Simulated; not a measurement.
# LiF: stress in a strained cell

LiF is deformed so: zz strain of +3 %. What stress and forces result, by LAPW, PAW and all-electron datasets made for the crystal?

Method: DFT PBE, scalar-relativistic.

## 1. Starting point

Symmetry: Fm-3m, No. 225, cubic system. Conventional cell: a = 4.028 Å, b = 4.028 Å, c = 4.028 Å, α = 90.00°, β = 90.00°, γ = 90.00°. Li (site symmetry m-3m) has 6 F at 2.01 Å as nearest neighbours. Around F (site symmetry m-3m) lie 6 Li at 2.01 Å.

Coordinates:

```cif
data_structure
_symmetry_space_group_name_H-M 'Fm-3m'
_symmetry_Int_Tables_number 225
_cell_length_a 4.0280
_cell_length_b 4.0280
_cell_length_c 4.0280
_cell_angle_alpha 90.000
_cell_angle_beta 90.000
_cell_angle_gamma 90.000
_cell_volume 65.35
loop_
_atom_site_label
_atom_site_type_symbol
_atom_site_symmetry_multiplicity
_atom_site_Wyckoff_symbol
_atom_site_fract_x
_atom_site_fract_y
_atom_site_fract_z
_atom_site_occupancy
Li1 Li 4 a 0.00000 0.00000 0.00000 1
F1 F 4 b 0.50000 0.00000 0.00000 1
```

The file gives the conventional cell by its symmetry; the runs use the cell typed in the input.

Atoms are numbered in the order of the input: Li1, F2.

## 2. After the deformation

Space group Fm-3m before, I4/mmm after.

## 3. Full-potential LAPW

File input.yaml:

```yaml
crystal:
  lattice:
    - [0.0, 2.014, 2.07442]
    - [2.014, 0.0, 2.07442]
    - [2.014, 2.014, 0.0]
  atoms:
    - { symbol: Li, position: [0.0, 0.0, 0.0] }
    - { symbol: F, position: [0.5, 0.5, 0.5] }
kpoints:
  mp_grid: { grid: [10, 10, 10] }
  band_path:
    path:
      - [0.0, 0.0, 0.0]
      - [0.0, 0.5, 0.5]
      - [0.25, 0.75, 0.5]
      - [0.0, 0.5, 0.0]
      - [0.0, 0.0, 0.0]
      - [0.5, 0.5, 0.0]
      - [0.3678244886, 0.6321755114, 0.0]
      - [-0.3678244886, 0.3678244886, 0.0]
      - [0.0, 0.0, 0.0]
    npoints: 5
scf:
  occupations: { method: fermi_dirac, width: 0.03 }
hamiltonian:
  xc: pbe
  pseudopotentials: { kind: all_electron, lapw: { basis_error: 0.001 } }
output:
  forces: true
  stress: true
  eigenvalues: true
```

The run is started by

```
$ dft run input.yaml --threads 1 --pin off --max-ram 3072MiB --backend cpu --events-out ev --progress --plain --runs-dir out
```

The log of the run (excerpt; [...] marks lines left out):

```text
LAPW: plane waves up to 8.685 Å⁻¹, error target 1.0e-3 eV per atom; small_component_spin mean_spin; Li in spheres of 0.889 Å, 3 of its electrons in bands, Dirac shells []; F in spheres of 1.125 Å, 7 of its electrons in bands, Dirac shells []
[...]
Pseudopotentials: kind: all_electron
Pseudopotential: Li, LAPW, valence charge 3, Koelling and Harmon's equation, gaussian nucleus
Pseudopotential: F, LAPW, valence charge 7, Koelling and Harmon's equation, gaussian nucleus
Functional definition: PBE
[...]
Crystal: 2 atoms, lattice volume = 16.829 Å³
Basis set: ecut = 287.41294637144335 eV, 169 PW (Γ), exchange–correlation at level 2
Bands: 9, of which v1, the nominal top of the filled ones, is band 5 counted from 1 (4 counted from 0)
Symmetry: 16 space group operations
Space group: I4/mmm (ITA 139), of the structure as read, at distance tolerance 2.6e-5 Å
k-points: 102 of 1000
[...]
SCF iter   1: F=—  HF=-2927.078755 eV  |F-HF|=—  |Δ(HF+E_count)|=         —  Δρ=5.10e-2  dr2=4.03e-1  ethr=4.03e-3  ⟨swp⟩=2.0  Hψ=6364  notcnv=0
[...]
the basis was enlarged: its passes take 84.9 KiB over the memory plan, 1 of 1 planned eigensolver slots
[...]
SCF iter   6: F=-2926.588921 eV  HF=-2926.588921 eV  |F-HF|=1.07e-8  |Δ(HF+E_count)|=   2.31e-5  Δρ=8.67e-6  dr2=1.05e-8  ethr=6.11e-8  ⟨swp⟩=2.9  Hψ=2459  notcnv=0
[...]
NSCF: frozen V_eff on 41 k-points
SCF converged after 6 iterations
Free energy (F): -2926.588921 eV
[...]
E sigma→0 (E₀):  -2926.588921 eV
Fermi energy:    5.096422 eV
[...]
--- Forces (eV/Å), atoms counted from 1 ---
  atom   1  Li    -0.00000000     0.00000000     0.00000000
  atom   2  F      0.00000000    -0.00000000    -0.00000000
[...]
--- Stress (GPa, compression-positive) ---
        0.613736       0.000000      -0.000000
        0.000000       0.613736      -0.000000
       -0.000000      -0.000000      -1.140214
  P = ⅓ Tr σ = 0.0291 GPa (0.291 kbar)
--- Band table (eV; the first three rows and the last of 102) ---
  k-point 0: bands = ["-40.3076", "-19.2468", "0.6181", "0.6181", "0.6802", "9.4474", "23.7747", "24.4243", "24.4243"]
[...]
```

Run time: 7.4 s. Hardware: 1 thread of Intel Xeon Platinum 8375C at 2.90GHz (Ice Lake), shared host; peak memory 0.31 GiB.

In short: pressure 0.03 GPa; gap 8.77 eV, direct at Γ.

## 4. Frozen-core PAW

File input.yaml:

```yaml
crystal:
  lattice:
    - [0.0, 2.014, 2.07442]
    - [2.014, 0.0, 2.07442]
    - [2.014, 2.014, 0.0]
  atoms:
    - { symbol: Li, position: [0.0, 0.0, 0.0] }
    - { symbol: F, position: [0.5, 0.5, 0.5] }
kpoints:
  mp_grid: { grid: [10, 10, 10] }
scf:
  occupations: { method: fermi_dirac, width: 0.03 }
hamiltonian:
  xc: pbe
  pseudopotentials: { kind: paw }
output:
  forces: true
  stress: true
  eigenvalues: true
  efg: { contact_densities: true }
  write_density: true
  write_potential: true
  elf: true
  volumetric_format: npy
```

The run is started by

```
$ dft run input.yaml --threads 1 --pin off --max-ram 3072MiB --backend cpu --events-out ev --progress --plain --runs-dir out
```

The log of the run:

```text
Engine: dft
Pseudopotentials: kind: paw
Pseudopotential: Li, paw, valence charge 3, recommended cutoff 420 eV (normal)
Pseudopotential: F, paw, valence charge 7, recommended cutoff 420 eV (normal)
Functional definition: PBE
  parameter kappa = 0.804
  parameter beta = 0.06672455060314922
  exchange = pbe_x(kappa = kappa, mu = beta*pi^2/3)
  correlation = pbe_c(beta = beta)
Crystal: 2 atoms, lattice volume = 16.829 Å³
Basis set: ecut = 420 eV, 331 PW (Γ), exchange–correlation on 40×40×40 points (8 copies of the dense FFT grid, shifted against one another)
Bands: 9, of which v1, the nominal top of the filled ones, is band 5 counted from 1 (4 counted from 0)
Symmetry: 16 space group operations
Space group: I4/mmm (ITA 139), of the structure as read, at distance tolerance 2.6e-5 Å
k-points: 102 of 1000
Non-local potential: Li, projectors of the file, l = 0: 3, l = 1: 2, l = 2: 1
Non-local potential: F, projectors of the file, l = 0: 2, l = 1: 2, l = 2: 1
PAW form: soft (Blöchl's): semilocal exchange-correlation on the pseudo side does not see the compensation charge
PAW one-centre angular grid: Li, 110 points (default); XC on 64 Gauss nodes
PAW one-centre angular grid: F, 110 points (default); XC on 64 Gauss nodes
Initial density: superposition of atomic densities (neutral atoms: chi_scale 0, normalization atom), corrected by the library's trained network
Initial wavefunctions: pseudopotential atomic-orbital guess
Functional: x = pbe(κ = 0.804, μ = 0.2195149727645171), c = pbe(β = 0.06672455060314922)
SCF iter   1: F=—  HF=-1016.168939 eV  |F-HF|=—  |Δ(HF+E_count)|=         —  Δρ=7.58e-4  dr2=4.15e-5  ethr=1.77e-3  ⟨swp⟩=5.6  Hψ=5727  notcnv=0
preconditioner: auto → none  [insulator: Δε(μ)=8.779 eV  Ē_g=22.369 eV  σ=0.030 eV  W_gap=1.00  n_scr=0 (ndim 8)  ℏωp=25.6 eV  f_vac=0.000  D(μ)=0.00/eV (n_scr^D=0)  ε∞_Penn≈2.3]
SCF iter   2: F=—  HF=-1016.168930 eV  |F-HF|=—  |Δ(HF+E_count)|=   8.41e-6  Δρ=1.01e-3  dr2=1.03e-4  ethr=4.15e-7  ⟨swp⟩=2.0  Hψ=2099  notcnv=0
SCF iter   3: F=—  HF=-1016.168917 eV  |F-HF|=—  |Δ(HF+E_count)|=   1.32e-5  Δρ=4.49e-4  dr2=1.94e-5  ethr=4.15e-7  ⟨swp⟩=2.5  Hψ=1277  notcnv=0
SCF iter   4: F=—  HF=-1016.168938 eV  |F-HF|=—  |Δ(HF+E_count)|=   2.12e-5  Δρ=2.43e-4  dr2=6.28e-6  ethr=1.94e-7  ⟨swp⟩=2.0  Hψ=1317  notcnv=0
SCF iter   5: F=—  HF=-1016.168937 eV  |F-HF|=—  |Δ(HF+E_count)|=   1.26e-6  Δρ=1.25e-4  dr2=1.73e-6  ethr=6.28e-8  ⟨swp⟩=1.0  Hψ=918  notcnv=0
SCF iter   6: F=—  HF=-1016.168937 eV  |F-HF|=—  |Δ(HF+E_count)|=   4.45e-7  Δρ=4.68e-5  dr2=2.44e-7  ethr=1.73e-8  ⟨swp⟩=1.7  Hψ=1116  notcnv=0
SCF iter   7: F=-1016.168937 eV  HF=-1016.168937 eV  |F-HF|=8.46e-9  |Δ(HF+E_count)|=   7.18e-8  Δρ=9.32e-6  dr2=9.80e-9  ethr=1.00e-9  ⟨swp⟩=7.0  Hψ=4056  notcnv=0
SCF 1 converged in 7 iterations: F = -1016.168937 eV  dr2 = 9.80e-9
SCF converged after 7 iterations
Free energy (F): -1016.168937 eV
Harris-Foulkes:  -1016.168937 eV  (|F-HF|=8.46e-9)
Internal energy: -1016.168937 eV  (E = F + TS)
E sigma→0 (E₀):  -1016.168937 eV
Fermi energy:    5.229569 eV
--- Per-component energies (eV) ---
  E_band       = -119.811959
  E_kinetic    = 230.248282
  E_local      = -649.716260  (includes V_loc(G=0)·N_el)
  E_nonlocal   = 40.324649
  E_hartree    = 228.008297
  E_xc         = -91.739760
  E_vxc        = -117.667927  (∫ρ·V_xc dr)
  E_paw        = -221.756143  (= ΣΔE_a)
  E_vpaw       = -79.016749  (= ΣTr[D̂ρ^β])
  E_aug_tail   = 0.002193  (compensation charges beyond the density's cutoff)
  E_ewald      = -551.540194
  E_smearing   = -0.000000  (= −TS)
  E_closure    = -0.000000  (closes the sum)
  Σ components = -1016.168937   (vs F -1016.168937, Δ=0.00e0)
--- Forces (eV/Å), atoms counted from 1 ---
  atom   1  Li     0.00000000     0.00000000     0.00000000
  atom   2  F      0.00000000     0.00000000    -0.00000000
  max |Σ_I F_I| component: 4.42e-29 eV/Å
--- Stress (GPa, compression-positive) ---
        0.695600       0.000000      -0.000000
        0.000000       0.695600      -0.000000
       -0.000000      -0.000000      -1.051934
  P = ⅓ Tr σ = 0.1131 GPa (1.131 kbar)
--- PAW observables at the nuclei: V_zz in 10²¹ V/m², potentials from the cell's mean, atoms counted from 1 ---
  atom   1  Li V_zz =    +0.035354   η = 0.0000   by run symmetry: allowed
            electrostatic potential = -166.591747 V   contact ρ = 94.453362 e/Å³
  atom   2  F  V_zz =    +0.060099   η = 0.0000   by run symmetry: allowed
            electrostatic potential = -734.932038 V   contact ρ = 3125.841408 e/Å³
--- Band table (eV; the first three rows and the last of 102) ---
  k-point 0: bands = ["-40.1919", "-19.1258", "0.7403", "0.7403", "0.8029", "9.5908", "23.9078", "24.5558", "24.5558"]
  k-point 1: bands = ["-40.1870", "-19.0891", "0.4795", "0.7236", "0.7586", "9.8848", "21.7584", "22.9350", "23.3835"]
  k-point 2: bands = ["-40.1742", "-18.9908", "-0.1839", "0.6810", "0.6882", "10.5490", "19.3283", "21.4572", "21.9589"]
  k-point 101: bands = ["-40.1311", "-18.4977", "-2.1246", "-0.1357", "-0.1357", "14.9656", "17.3867", "17.8311", "20.9382"]
```

Wall time 2.5 s (1 thread of Intel Xeon Platinum 8375C at 2.90GHz (Ice Lake), shared host); peak memory 0.34 GiB.

Result: pressure 0.11 GPa; gap on the k mesh 8.79 eV; Vzz Li1 0.04 (η = 0.00), F2 0.06 (η = 0.00) (10²¹ V/m²).

The fields are shown in the conventional cell of this run's space group, carried over from its grid by interpolation.

Density in a lattice plane of the grid's cell (edges 2.85 and 4.15 Å, at 0.000 of the third edge), which holds Li and F.

Ten even steps from ' ' (0.04 e/Å³) to '@' (12.84 e/Å³):
```
++--..                      ..--
....                          ..
                                
                                
                                
                                
....                          ..
==--::..                  ..::--
%%##==::                  ::==##
@@@@++::                  ::++@@
%%##==::                  ::==##
==--::..                  ..::--
....                          ..
                                
                                
                                
                                
....                          ..
++--..                      ..--
##++::                      ::++
```
Columns run along the first of these edges and rows up along the second, over one cell in 16 and 20 even steps from the bottom left corner. Atoms in the plane (fractional): Li at (0.00, 0.00), F at (0.00, 0.50).

ELF in the same plane.

Ten even steps from '0' (0.01) to '9' (1.00):
```
9973000000000379
7631000000000136
1000000000000000
0000000000000000
3332100000001233
7665310000013566
8777531000135777
7787652000256787
5677753000357776
3577763000367775
5677753000357776
7787652000256787
8777531000135777
7665310000013566
3332100000001233
0000000000000000
1000000000000000
7631000000000136
9973000000000379
9994000000000499
```
Columns run along the first of these edges and rows up along the second, over one cell in 16 and 20 even steps from the bottom left corner. Atoms in the plane (fractional): Li at (0.00, 0.00), F at (0.00, 0.50).

Both are smooth fields of the valence electrons: close to the nuclei they are not physical.

Outside the cores ELF peaks at 0.82 in the shell around F, 0.6 Å from F.

## 5. All-electron PAW on datasets made for the crystal

input.yaml: that of step 4 with these lines changed.

```diff
@@ -14,3 +14,3 @@
   xc: pbe
-  pseudopotentials: { kind: paw }
+  pseudopotentials: { kind: all_electron, datasets: crystal }
 output:
@@ -20,5 +20 @@
   efg: { contact_densities: true }
-  write_density: true
-  write_potential: true
-  elf: true
-  volumetric_format: npy
```

The run is started by

```
$ dft run input.yaml --threads 1 --pin off --max-ram 3072MiB --backend cpu --events-out ev --progress --plain --runs-dir out
```

The log of the run (excerpt; [...] marks lines left out):

```text
[...]
Pseudopotentials: kind: all_electron
Pseudopotential: Li, paw, valence charge 3, recommended cutoff 360 eV (normal), Koelling and Harmon's equation, gaussian nucleus
Pseudopotential: F, paw, valence charge 7, recommended cutoff 360 eV (normal), Koelling and Harmon's equation, gaussian nucleus
Functional definition: PBE
[...]
Crystal: 2 atoms, lattice volume = 16.829 Å³
Basis set: ecut = 360 eV, 267 PW (Γ), exchange–correlation on 48×48×40 points (8 copies of the dense FFT grid, shifted against one another)
Bands: 8, of which v1, the nominal top of the filled ones, is band 4 counted from 1 (3 counted from 0)
Symmetry: 16 space group operations
Space group: I4/mmm (ITA 139), of the structure as read, at distance tolerance 2.6e-5 Å
k-points: 102 of 1000
[...]
--- Forces (eV/Å), atoms counted from 1 ---
  atom   1  Li     0.00000000     0.00000000     0.00000000
  atom   2  F      0.00000000     0.00000000    -0.00000000
[...]
--- Stress (GPa, compression-positive) ---
        0.607537       0.000000      -0.000000
        0.000000       0.607537      -0.000000
       -0.000000      -0.000000      -1.147329
  P = ⅓ Tr σ = 0.0226 GPa (0.226 kbar)
  It holds what live shells' own plane waves past their cutoff add
--- PAW observables at the nuclei: V_zz in 10²¹ V/m², potentials from the cell's mean, atoms counted from 1 ---
  atom   1  Li V_zz =    +0.034714   η = 0.0000   by run symmetry: allowed
            electrostatic potential = -166.596993 V   contact ρ = 94.460321 e/Å³
  atom   2  F  V_zz =    +0.062177   η = 0.0000   by run symmetry: allowed
            electrostatic potential = -734.934955 V   contact ρ = 3126.846141 e/Å³
--- Band table (eV; the first three rows and the last of 102) ---
  k-point 0: bands = ["-19.2468", "0.6181", "0.6181", "0.6803", "9.4473"]
[...]
```

It took 5.5 s on 1 thread of Intel Xeon Platinum 8375C at 2.90GHz (Ice Lake), shared host; peak memory 0.44 GiB.

This run gives: pressure 0.02 GPa; gap on the k mesh 8.77 eV; Vzz Li1 0.03 (η = 0.00), F2 0.06 (η = 0.00) (10²¹ V/m²).

## 6. Stress and forces compared

Stress (GPa, compression positive):

| method | xx | yy | zz | yz | xz | xy |
| --- | --- | --- | --- | --- | --- | --- |
| LAPW | 0.61 | 0.61 | -1.14 | 0.00 | 0.00 | 0.00 |
| PAW | 0.70 | 0.70 | -1.05 | 0.00 | 0.00 | 0.00 |
| crystal datasets | 0.61 | 0.61 | -1.15 | 0.00 | 0.00 | 0.00 |

```
          method  pressure (GPa)  gap on the k mesh (eV)  Vzz Li1 (10²¹ V/m²)  Vzz F2 (10²¹ V/m²)  SCF cycles, all passes
            LAPW            0.03                    8.77                    –                   –                       6
             PAW            0.11                    8.79                 0.04                0.06                       7
crystal datasets            0.02                    8.77                 0.03                0.06                       7
```

## 7. Results

| quantity | value |
| --- | --- |
| pressure | LAPW 0.03, PAW 0.11, crystal datasets 0.02 GPa |
| largest shear or deviatoric stress (LAPW) | 1.17 GPa |

What this shows: The largest part of the stress beyond the pressure is 1.17 GPa in size, in the zz component; the atoms are carried along and not relaxed. No run of the undeformed cell stands beside it, so the pressure holds what the given cell had before the change. PAW: stress within 0.09 GPa of LAPW. Crystal datasets: stress within 0.01 GPa of LAPW.
